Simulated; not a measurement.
# Na2Al2O: a trial structure relaxed, part 3 of 3

The task: take a trial cell of Na2Al2O to zero force and stress.

DFT PBE, scalar-relativistic, plane waves, PAW. Earlier steps stand in the parts before.

### 5 Final relaxation

The end of the coarse run is made exact in the group found at a tolerance of 0.06 Å and reduced to its primitive cell. The moments had died out, so spin is switched off.

input.yaml reads:

```yaml
crystal:
  lattice:
    - [4.4972567411, 0.0, 0.0]
    - [-2.2486283706, 3.8947385852, 0.0]
    - [0.0, 0.0, 5.361940656]
  atoms:
    - { symbol: Na, position: [0.3333333333, 0.6666666667, 0.2886314983] }
    - { symbol: Na, position: [0.3333333333, 0.6666666667, 0.7113685017] }
    - { symbol: Al, position: [0.6666666667, 0.3333333333, 0.0] }
    - { symbol: Al, position: [0.0, 0.0, 0.0] }
    - { symbol: O, position: [0.0, 0.0, 0.5] }
basis:
  ecutwfc: 420
kpoints:
  mp_grid: { grid: [12, 12, 8] }
hamiltonian:
  xc: pbe
scf:
  occupations: { method: gaussian, width: 0.1 }
output:
  forces: true
  stress: true
  eigenvalues: true
relax:
  adjacent_minimum: "off"
  f_tol: 0.01
  max_steps: 80
  cell: { stress_tol: 0.05 }
```

The run is started by

```sh
dft run input.yaml --threads 1 --pin off --max-ram 2560MiB --backend cpu --events-out ev --progress --plain --runs-dir out
```

The program printed:

```text
Warning: RAYON_NUM_THREADS=1 ignored (pool sized by the plan → 1); use --threads N
Engine: dft, aarch64-unknown-linux-gnu
Pseudopotentials: kind: paw
Pseudopotential: Na, paw, valence charge 9, recommended cutoff 420 eV (normal), Na.paw
Pseudopotential: Al, paw, valence charge 3, recommended cutoff 420 eV (normal), Al.paw
Pseudopotential: O, paw, valence charge 6, recommended cutoff 420 eV (normal), O.paw
Functional definition: PBE
  parameter kappa = 0.804
  parameter beta = 0.06672455060314922
  exchange = pbe_x(kappa = kappa, mu = beta*pi^2/3)
  correlation = pbe_c(beta = beta)
Crystal: 5 atoms, lattice volume = 93.918 Å³
Basis set: ecut = 420 eV, 1847 PW (Γ), exchange–correlation on 64×64×72 points (8 copies of the dense FFT grid, shifted against one another)
Bands: 20, of which v1, the nominal top of the filled ones, is band 15 counted from 1 (14 counted from 0)
Symmetry: 12 space group operations
Space group: P-6m2 (ITA 187), of the structure as read, at distance tolerance 4.5e-5 Å
k-points: 95 of 1152 (time reversal used)
Non-local potential: Na, projectors of the file, l = 0: 3, l = 1: 2, l = 2: 1
Non-local potential: Al, projectors of the file, l = 0: 2, l = 1: 2, l = 2: 1
Non-local potential: O, projectors of the file, l = 0: 2, l = 1: 2, l = 2: 1
PAW form: soft (Blöchl's): semilocal exchange-correlation on the pseudo side does not see the compensation charge
PAW one-centre angular grid: Na, 110 points (default); XC on 64 Gauss nodes
PAW one-centre angular grid: Al, 110 points (default); XC on 64 Gauss nodes
PAW one-centre angular grid: O, 110 points (default); XC on 64 Gauss nodes
Initial density: superposition of atomic densities (neutral atoms: chi_scale 0, normalization atom), corrected by the library's trained network
Initial wavefunctions: pseudopotential atomic-orbital guess
Functional: x = pbe(κ = 0.804, μ = 0.2195149727645171), c = pbe(β = 0.06672455060314922)
SCF iter   1: F=—  HF=-4613.227077 eV  |F-HF|=—  |Δ(HF+E_count)|=         —  Δρ=4.66e-3  dr2=1.47e-2  ethr=1.77e-3  ⟨swp⟩=5.9  Hψ=9546  notcnv=0
preconditioner: auto → LDOS  [metal: Δε(μ)=0.037 eV  Ē_g=5.990 eV  σ=0.100 eV  W_gap=0.21  n_scr=20 (ndim 8)  ℏωp=13.3 eV  f_vac=0.025  D(μ)=1.17/eV (n_scr^D=2)  β→1.0]
SCF iter   2: F=—  HF=-4613.224492 eV  |F-HF|=—  |Δ(HF+E_count)|=   2.59e-3  Δρ=1.68e-3  dr2=1.18e-3  ethr=4.91e-5  ⟨swp⟩=2.1  Hψ=4023  notcnv=0  defer=12
SCF iter   3: F=—  HF=-4613.224244 eV  |F-HF|=—  |Δ(HF+E_count)|=   2.49e-4  Δρ=5.72e-4  dr2=1.54e-4  ethr=3.92e-6  ⟨swp⟩=2.0  Hψ=3205  notcnv=0  defer=12
SCF iter   4: F=—  HF=-4613.224169 eV  |F-HF|=—  |Δ(HF+E_count)|=   7.42e-5  Δρ=7.54e-5  dr2=5.27e-6  ethr=5.13e-7  ⟨swp⟩=2.1  Hψ=3086  notcnv=0  defer=12
SCF iter   5: F=—  HF=-4613.223863 eV  |F-HF|=—  |Δ(HF+E_count)|=   3.06e-4  Δρ=2.52e-5  dr2=5.81e-7  ethr=1.76e-8  ⟨swp⟩=2.0  Hψ=3066  notcnv=0  defer=12
SCF iter   6: F=-4613.223864 eV  HF=-4613.223863 eV  |F-HF|=3.95e-8  |Δ(HF+E_count)|=   2.74e-7  Δρ=4.77e-6  dr2=2.65e-8  ethr=3.33e-10  ⟨swp⟩=7.5  Hψ=9078  notcnv=0
SCF 1 converged in 6 iterations: F = -4613.223864 eV  dr2 = 2.65e-8
relax step   1: F+E_penalty+E_count = -4613.22386350 eV  Δ(F+E_penalty+E_count) = +0.000e0 eV  max|allowed force component| = 1.166e-2 eV/Å  Δτ_max = 0.0000 Å  P = +0.131 GPa  Ω = 93.918 Å³  (6 SCF iters, dr2 threshold 1.00e-7 eV, accepted)
Crystal: 5 atoms, lattice volume = 94.193 Å³
Initial density: handed on by an earlier stage of this run
Initial wavefunctions: those handed on with the density
iter 1 solved again at ethr=9.14e-7 eV; its pass at ethr=3.10e-3 eV (dr2=2.74e-4 eV) is discarded
SCF iter   1: F=—  HF=-4613.224276 eV  |F-HF|=—  |Δ(HF+E_count)|=         —  Δρ=4.44e-4  dr2=2.83e-4  ethr=9.14e-7  ⟨swp⟩=2.3  Hψ=10406  notcnv=0
preconditioner: auto → LDOS  [metal: Δε(μ)=0.006 eV  Ē_g=5.979 eV  σ=0.100 eV  W_gap=0.03  n_scr=20 (ndim 8)  ℏωp=13.3 eV  f_vac=0.011  D(μ)=1.12/eV (n_scr^D=2)  β→1.0]
SCF iter   2: F=—  HF=-4613.224245 eV  |F-HF|=—  |Δ(HF+E_count)|=   3.16e-5  Δρ=3.14e-4  dr2=8.85e-5  ethr=9.14e-7  ⟨swp⟩=2.0  Hψ=2446  notcnv=0
SCF iter   3: F=—  HF=-4613.223919 eV  |F-HF|=—  |Δ(HF+E_count)|=   3.26e-4  Δρ=7.66e-5  dr2=5.08e-6  ethr=2.95e-7  ⟨swp⟩=2.0  Hψ=2573  notcnv=0
SCF iter   4: F=—  HF=-4613.223918 eV  |F-HF|=—  |Δ(HF+E_count)|=   7.60e-7  Δρ=1.38e-5  dr2=1.40e-7  ethr=1.69e-8  ⟨swp⟩=2.1  Hψ=3090  notcnv=0
SCF iter   5: F=-4613.223918 eV  HF=-4613.223918 eV  |F-HF|=2.66e-9  |Δ(HF+E_count)|=   1.25e-8  Δρ=2.64e-6  dr2=5.90e-9  ethr=4.66e-10  ⟨swp⟩=4.0  Hψ=5721  notcnv=0
SCF 2 converged in 5 iterations: F = -4613.223918 eV  dr2 = 5.90e-9
relax step   2: F+E_penalty+E_count = -4613.22391813 eV  Δ(F+E_penalty+E_count) = -5.463e-5 eV  max|allowed force component| = 3.272e-3 eV/Å  Δτ_max = 0.0006 Å  P = -0.044 GPa  Ω = 94.193 Å³  energy of the carried Pulay correction = -2.597e-4 eV  (5 SCF iters, dr2 threshold 1.40e-7 eV, accepted)
Crystal: 5 atoms, lattice volume = 94.124 Å³
iter 1 solved again at ethr=3.16e-7 eV; its pass at ethr=3.10e-3 eV (dr2=9.48e-5 eV) is discarded
SCF iter   1: F=—  HF=-4613.224462 eV  |F-HF|=—  |Δ(HF+E_count)|=         —  Δρ=2.43e-4  dr2=9.82e-5  ethr=3.16e-7  ⟨swp⟩=2.0  Hψ=10427  notcnv=0
preconditioner: auto → Kerker (q_TF=auto, 2.255 Å⁻¹)  [metal: Δε(μ)=0.018 eV  Ē_g=5.977 eV  σ=0.100 eV  W_gap=0.10  n_scr=20 (ndim 8)  ℏωp=13.3 eV  f_vac=0.010  D(μ)=1.14/eV (n_scr^D=2)]
SCF iter   2: F=—  HF=-4613.224143 eV  |F-HF|=—  |Δ(HF+E_count)|=   3.19e-4  Δρ=1.33e-4  dr2=4.18e-5  ethr=3.16e-7  ⟨swp⟩=1.0  Hψ=1900  notcnv=0
SCF iter   3: F=—  HF=-4613.224130 eV  |F-HF|=—  |Δ(HF+E_count)|=   1.27e-5  Δρ=3.25e-5  dr2=4.85e-6  ethr=1.39e-7  ⟨swp⟩=2.0  Hψ=2939  notcnv=0
SCF iter   4: F=—  HF=-4613.224129 eV  |F-HF|=—  |Δ(HF+E_count)|=   1.41e-6  Δρ=1.69e-5  dr2=5.60e-7  ethr=1.62e-8  ⟨swp⟩=2.3  Hψ=2629  notcnv=0
SCF iter   5: F=—  HF=-4613.224129 eV  |F-HF|=—  |Δ(HF+E_count)|=   1.61e-9  Δρ=5.50e-6  dr2=4.43e-8  ethr=1.87e-9  ⟨swp⟩=2.2  Hψ=2580  notcnv=0
SCF iter   6: F=-4613.224129 eV  HF=-4613.224129 eV  |F-HF|=2.46e-10  |Δ(HF+E_count)|=   2.60e-8  Δρ=3.05e-6  dr2=7.30e-9  ethr=1.43e-10  ⟨swp⟩=4.0  Hψ=6322  notcnv=0
SCF 3 converged in 6 iterations: F = -4613.224129 eV  dr2 = 7.30e-9
relax step   3: F+E_penalty+E_count = -4613.22412879 eV  Δ(F+E_penalty+E_count) = -2.107e-4 eV  max|allowed force component| = 1.006e-3 eV/Å  Δτ_max = 0.0023 Å  P = -0.050 GPa  Ω = 94.124 Å³  energy of the carried Pulay correction = -1.947e-4 eV  (6 SCF iters, dr2 threshold 4.29e-8 eV, accepted)
Crystal: 5 atoms, lattice volume = 93.878 Å³
iter 1 solved again at ethr=1.25e-6 eV; its pass at ethr=3.10e-3 eV (dr2=3.76e-4 eV) is discarded
SCF iter   1: F=—  HF=-4613.224853 eV  |F-HF|=—  |Δ(HF+E_count)|=         —  Δρ=4.34e-4  dr2=3.88e-4  ethr=1.25e-6  ⟨swp⟩=2.0  Hψ=10467  notcnv=0
preconditioner: auto → Kerker (q_TF=auto, 2.256 Å⁻¹)  [metal: Δε(μ)=0.026 eV  Ē_g=5.986 eV  σ=0.100 eV  W_gap=0.14  n_scr=20 (ndim 8)  ℏωp=13.3 eV  f_vac=0.009  D(μ)=1.15/eV (n_scr^D=2)]
SCF iter   2: F=—  HF=-4613.224813 eV  |F-HF|=—  |Δ(HF+E_count)|=   4.04e-5  Δρ=2.20e-4  dr2=1.47e-4  ethr=1.25e-6  ⟨swp⟩=1.0  Hψ=1900  notcnv=0
SCF iter   3: F=—  HF=-4613.224779 eV  |F-HF|=—  |Δ(HF+E_count)|=   3.39e-5  Δρ=6.03e-5  dr2=1.85e-5  ethr=4.89e-7  ⟨swp⟩=1.1  Hψ=1923  notcnv=0
SCF iter   4: F=—  HF=-4613.224464 eV  |F-HF|=—  |Δ(HF+E_count)|=   3.15e-4  Δρ=3.24e-5  dr2=2.17e-6  ethr=6.16e-8  ⟨swp⟩=2.4  Hψ=2743  notcnv=0
SCF iter   5: F=—  HF=-4613.224464 eV  |F-HF|=—  |Δ(HF+E_count)|=   1.66e-9  Δρ=1.34e-5  dr2=1.91e-7  ethr=7.25e-9  ⟨swp⟩=2.1  Hψ=3123  notcnv=0
SCF iter   6: F=—  HF=-4613.224464 eV  |F-HF|=—  |Δ(HF+E_count)|=   4.79e-8  Δρ=4.85e-6  dr2=2.89e-8  ethr=6.37e-10  ⟨swp⟩=2.0  Hψ=3242  notcnv=0
SCF iter   7: F=-4613.224464 eV  HF=-4613.224464 eV  |F-HF|=2.02e-9  |Δ(HF+E_count)|=   2.51e-8  Δρ=1.30e-6  dr2=2.64e-9  ethr=8.73e-11  ⟨swp⟩=4.0  Hψ=5683  notcnv=0
SCF 4 converged in 7 iterations: F = -4613.224464 eV  dr2 = 2.64e-9
relax step   4: F+E_penalty+E_count = -4613.22446445 eV  Δ(F+E_penalty+E_count) = -3.357e-4 eV  max|allowed force component| = 4.947e-3 eV/Å  Δτ_max = 0.0021 Å  P = -0.003 GPa  Ω = 93.878 Å³  energy of the carried Pulay correction = +3.734e-5 eV  (7 SCF iters, dr2 threshold 2.62e-8 eV, accepted)
Initial wavefunctions: pseudopotential atomic-orbital guess (no wavefunctions were taken with the density)
iter 1 solved again at ethr=1.29e-7 eV; its pass at ethr=3.10e-3 eV (dr2=3.87e-5 eV) is discarded
SCF iter   1: F=—  HF=-4613.224587 eV  |F-HF|=—  |Δ(HF+E_count)|=         —  Δρ=1.21e-4  dr2=3.78e-7  ethr=1.29e-7  ⟨swp⟩=3.3  Hψ=14726  notcnv=0
preconditioner: auto → Kerker (q_TF=auto, 2.256 Å⁻¹)  [metal: Δε(μ)=0.019 eV  Ē_g=5.990 eV  σ=0.100 eV  W_gap=0.11  n_scr=20 (ndim 8)  ℏωp=13.3 eV  f_vac=0.010  D(μ)=1.14/eV (n_scr^D=2)]
SCF iter   2: F=—  HF=-4613.224484 eV  |F-HF|=—  |Δ(HF+E_count)|=   1.03e-4  Δρ=6.11e-5  dr2=9.03e-8  ethr=1.26e-9  ⟨swp⟩=2.0  Hψ=3326  notcnv=0
SCF iter   3: F=—  HF=-4613.224551 eV  |F-HF|=—  |Δ(HF+E_count)|=   6.72e-5  Δρ=3.60e-6  dr2=1.57e-9  ethr=3.01e-10  ⟨swp⟩=2.0  Hψ=3041  notcnv=0
SCF iter   4: F=—  HF=-4613.224551 eV  |F-HF|=—  |Δ(HF+E_count)|=   2.02e-7  Δρ=4.34e-7  dr2=3.44e-10  ethr=5.22e-12  ⟨swp⟩=2.0  Hψ=3095  notcnv=0
SCF iter   5: F=—  HF=-4613.224551 eV  |F-HF|=—  |Δ(HF+E_count)|=  1.58e-10  Δρ=2.18e-7  dr2=1.31e-10  ethr=1.15e-12  ⟨swp⟩=3.0  Hψ=3401  notcnv=0
SCF iter   6: F=-4613.224551 eV  HF=-4613.224551 eV  |F-HF|=0.00e0  |Δ(HF+E_count)|=  1.07e-10  Δρ=7.85e-8  dr2=1.61e-11  ethr=1.00e-12  ⟨swp⟩=4.0  Hψ=6379  notcnv=0
SCF 5 converged in 6 iterations: F = -4613.224551 eV  dr2 = 1.61e-11
relax step   5: F+E_penalty+E_count = -4613.22455102 eV  Δ(F+E_penalty+E_count) = -8.657e-5 eV  max|allowed force component| = 4.956e-3 eV/Å  Δτ_max = 0.0000 Å  P = -0.002 GPa  Ω = 93.878 Å³  stress off target by 8.67e-3 GPa  SCF on the basis re-selected at this cell (its energy is not comparable with the rows above)  (6 SCF iters)
basis re-selected at this cell: Δ(F+E_penalty+E_count) = -8.657e-5 eV, ΔP = +0.001 GPa vs the last step (what re-selecting the basis moved, of the pressure what is left beyond the Pulay correction that the steps carried, after the strain that the cell walked since its last selection, with what the two solves' SCF thresholds leave and, on support functions, any second-order correction that the steps lacked; it is no measure of the basis error at this ecutwfc). This SCF's stress stands 8.67e-3 GPa from its target on what of the cell is left free (relax.cell.stress_tol is 5.00e-2 GPa) and its largest allowed force component is 4.96e-3 eV/Å (relax.f_tol is 1.00e-2 eV/Å): within both
SCF converged after 6 iterations
Free energy (F): -4613.224551 eV
Harris-Foulkes:  -4613.224551 eV  (|F-HF|=0.00e0)
Internal energy: -4613.218831 eV  (E = F + TS)
E sigma→0 (E₀):  -4613.221691 eV
Entropy (-TS):   -0.005720 eV (-1.144 meV/atom)
Fermi energy:    4.415828 eV
--- Per-component energies (eV) ---
  E_band       = -437.470341
  E_kinetic    = 454.849555
  E_local      = -3252.345955  (includes V_loc(G=0)·N_el)
  E_nonlocal   = 300.696211
  E_hartree    = 1214.781985
  E_xc         = -229.103514
  E_vxc        = -249.283620  (∫ρ·V_xc dr)
  E_paw        = -1617.850128  (= ΣΔE_a)
  E_vpaw       = -120.952709  (= ΣTr[D̂ρ^β])
  E_aug_tail   = 0.002173  (compensation charges beyond the density's cutoff)
  E_ewald      = -1484.249158
  E_smearing   = -0.005720  (= −TS)
  E_closure    = 0.000000  (closes the sum)
  Σ components = -4613.224551   (vs F -4613.224551, Δ=0.00e0)
--- Forces (eV/Å), atoms counted from 1 ---
  atom   1  Na    -0.00000000    -0.00000000    -0.00495635
  atom   2  Na    -0.00000000    -0.00000000     0.00495635
  atom   3  Al    -0.00000000     0.00000000     0.00000000
  atom   4  Al    -0.00000000    -0.00000000    -0.00000000
  atom   5  O     -0.00000000    -0.00000000    -0.00000000
  max |Σ_I F_I| component: 1.01e-16 eV/Å
--- Stress (GPa, compression-positive) ---
        0.002030       0.000000       0.000000
        0.000000       0.002030      -0.000000
        0.000000      -0.000000      -0.008671
  P = ⅓ Tr σ = -0.0015 GPa (-0.015 kbar)
--- Band table (eV; the first three rows and the last of 95) ---
  k-point 0: bands = ["-48.2284", "-48.1160", "-20.5361", "-20.0942", "-20.0942", "-19.9942", "-19.9942", "-19.8706", "-11.6167", "-2.9214", "1.2005", "2.6961", "2.6961", "4.9552", "4.9552", "5.6349", "6.2147", "6.8727", "6.8727", "7.9028"]
  k-point 1: bands = ["-48.2278", "-48.1167", "-20.5275", "-20.0930", "-20.0930", "-19.9954", "-19.9954", "-19.8800", "-11.6146", "-2.9573", "1.3206", "2.7203", "2.7203", "4.9154", "4.9154", "5.1667", "6.4226", "6.8639", "6.8639", "8.3049"]
  k-point 2: bands = ["-48.2262", "-48.1182", "-20.5055", "-20.0900", "-20.0900", "-19.9985", "-19.9985", "-19.9038", "-11.6093", "-3.0402", "1.6584", "2.7829", "2.7829", "4.3734", "4.8136", "4.8136", "6.7727", "6.8498", "6.8498", "9.0800"]
  k-point 94: bands = ["-48.2239", "-48.1205", "-20.4701", "-20.0906", "-20.0888", "-20.0064", "-20.0063", "-19.9394", "-11.5668", "-0.8564", "-0.5208", "1.6354", "2.1461", "2.3412", "3.4918", "5.7019", "6.4822", "8.3522", "9.4614", "9.6115"]
--- Relaxed structure (4 steps of the walk, 4 accepted, 1 SCFs on fresh bases) ---
  F+E_penalty+E_count = -4613.22455102 eV   max|allowed force component| = 4.956e-3 eV/Å   (the final SCF, on the basis selected at the relaxed cell)
  cell:  # Å, volume = 93.8783 Å³
    - [4.5127028264895, 2.8966770159968382e-11, -3.1764388337822263e-19]
    - [-2.256351413269836, 3.908115287455263, 1.5882194169087686e-19]
    - [-3.7871701582780283e-19, -3.029134514379645e-34, 5.323057686579682]
  atoms:
    - { symbol: Na, position: [0.3333333333333333, 0.6666666666666666, 0.2876928678478612] }
    - { symbol: Na, position: [0.3333333333333333, 0.6666666666666666, 0.7123071321521387] }
    - { symbol: Al, position: [0.6666666666666669, 0.3333333333333333, 3.009265538105056e-35] }
    - { symbol: Al, position: [-1.4802973661453342e-17, -2.3684757860264052e-17, -1.2346992644207889e-34] }
    - { symbol: O, position: [-1.4802973661453345e-17, -2.3684757860264052e-17, 0.49999999999999994] }
```

It took 94 s on 1 thread of Arm Neoverse V1, shared host; peak memory 0.48 GiB.

Step by step:

```csv
step,energy from step 1 (eV/cell),largest force component (eV/Å),pressure (GPa),volume (Å³)
1,0.0000,0.0117,0.13,93.92
2,-0.0001,0.0033,-0.04,94.19
3,-0.0003,0.0010,-0.05,94.12
4,-0.0006,0.0049,0.00,93.88
5,-0.0007,0.0050,0.00,93.88
```

Step 1 is the start. Step 5 repeats the geometry before it on a plane-wave basis chosen anew for that cell, so its energy need not be comparable with the rows above.

|  | before | after | change |
| --- | --- | --- | --- |
| a (Å) | 4.497 | 4.513 | +0.3 % |
| b (Å) | 4.497 | 4.513 | +0.3 % |
| c (Å) | 5.362 | 5.323 | -0.7 % |
| volume (Å³/atom) | 18.78 | 18.78 | 0.0 % |
| shortest distance (Å) | 2.267 | 2.260 | -0.3 % |
| space group (0.01 Å) | P-6m2 | P-6m2 | same |

Forces and stress were held to the start's 12 operations: a distortion of lower symmetry was not tested.

### 6 A run with other settings

input.yaml reads:

```yaml
crystal:
  lattice:
    - [4.5127028265, 0.0, 0.0]
    - [-2.2563514133, 3.9081152875, 0.0]
    - [0.0, 0.0, 5.3230576866]
  atoms:
    - { symbol: Na, position: [0.3333333333, 0.6666666667, 0.2876928678] }
    - { symbol: Na, position: [0.3333333333, 0.6666666667, 0.7123071322] }
    - { symbol: Al, position: [0.6666666667, 0.3333333333, 0.0] }
    - { symbol: Al, position: [0.0, 0.0, 0.0] }
    - { symbol: O, position: [0.0, 0.0, 0.5] }
basis:
  ecutwfc: 420
kpoints:
  mp_grid: { grid: [12, 12, 8] }
hamiltonian:
  xc: pbe
  pseudopotentials: { kind: nc }
scf:
  occupations: { method: gaussian, width: 0.1 }
  max_iter: 100
output:
  forces: true
  eigenvalues: true
  stress: true
magnetization:
  spin_polarized: true
  spin_orbit: true
```

The run is started by

```sh
dft run input.yaml --threads 1 --pin off --max-ram 2560MiB --backend cpu --events-out ev --progress --plain --runs-dir out
```

The program printed:

```text
Error: 2 input errors — fix all and re-run
  1. inconsistent input (magnetization.spin_orbit, magnetization.noncollinear): true requires noncollinear: true — spin–orbit coupling acts on 2-spinor wavefunctions; set both flags
  2. inconsistent input (magnetization.spin_orbit, hamiltonian.pseudopotentials.kind): true requires a fully-relativistic hamiltonian.pseudopotentials.kind (nc_fr or paw_fr), or kind: all_electron without datasets and paw, which then solves Dirac's equation on LAPW. paw_fr resolves this project's PAW files (source: dft) by j as it reads them
```

Wall time 0.03 s (1 thread of Arm Neoverse V1, shared host); peak memory 0.031 GiB.

### 7 Why it ended so

The run ended at the input check. The line that matters: «2 input errors — fix all and re-run 1. inconsistent input (magnetization.spin_orbit, magnetization.noncollinear): true requires noncollinear: true — spin–orbit coupling acts on 2-spinor wavefunctions; set both flags»

Look at the input: magnetization.spin_orbit is true. Spin-orbit coupling needs two-component spinors and fully relativistic potentials, and the input doesn't provide both.

What to do: delete magnetization.spin_orbit (the default then holds).

### 8 Results

The summary covers parts 1 to 3. Changes of volume or cell count from the first structure of part 1.

| quantity | value |
| --- | --- |
| symmetry at the end (tolerance 0.05 Å) | space group P-6m2 (No. 187) |
| conventional cell | a = 4.513 Å, b = 4.513 Å, c = 5.323 Å, α = 90.00°, β = 90.00°, γ = 120.00° |
| volume | 18.78 Å³/atom |
| energy over the elements (uncorrected; H, N, O, F and Cl as molecules) | -0.08 eV/atom |
| gap on the mesh | none (metal) |

The space group P-6m2 (No. 187) is kept, and the volume per atom grows by 11.2 % from the first guess. A negative formation energy is needed for stability but isn't enough; other structures and compounds were not set against it here. No finished test with a distortion of lower symmetry is shown, so the end may be a saddle point. Some metallic runs here have no spin polarisation while others do, so their energies compare only roughly. Other magnetic orders were not searched.
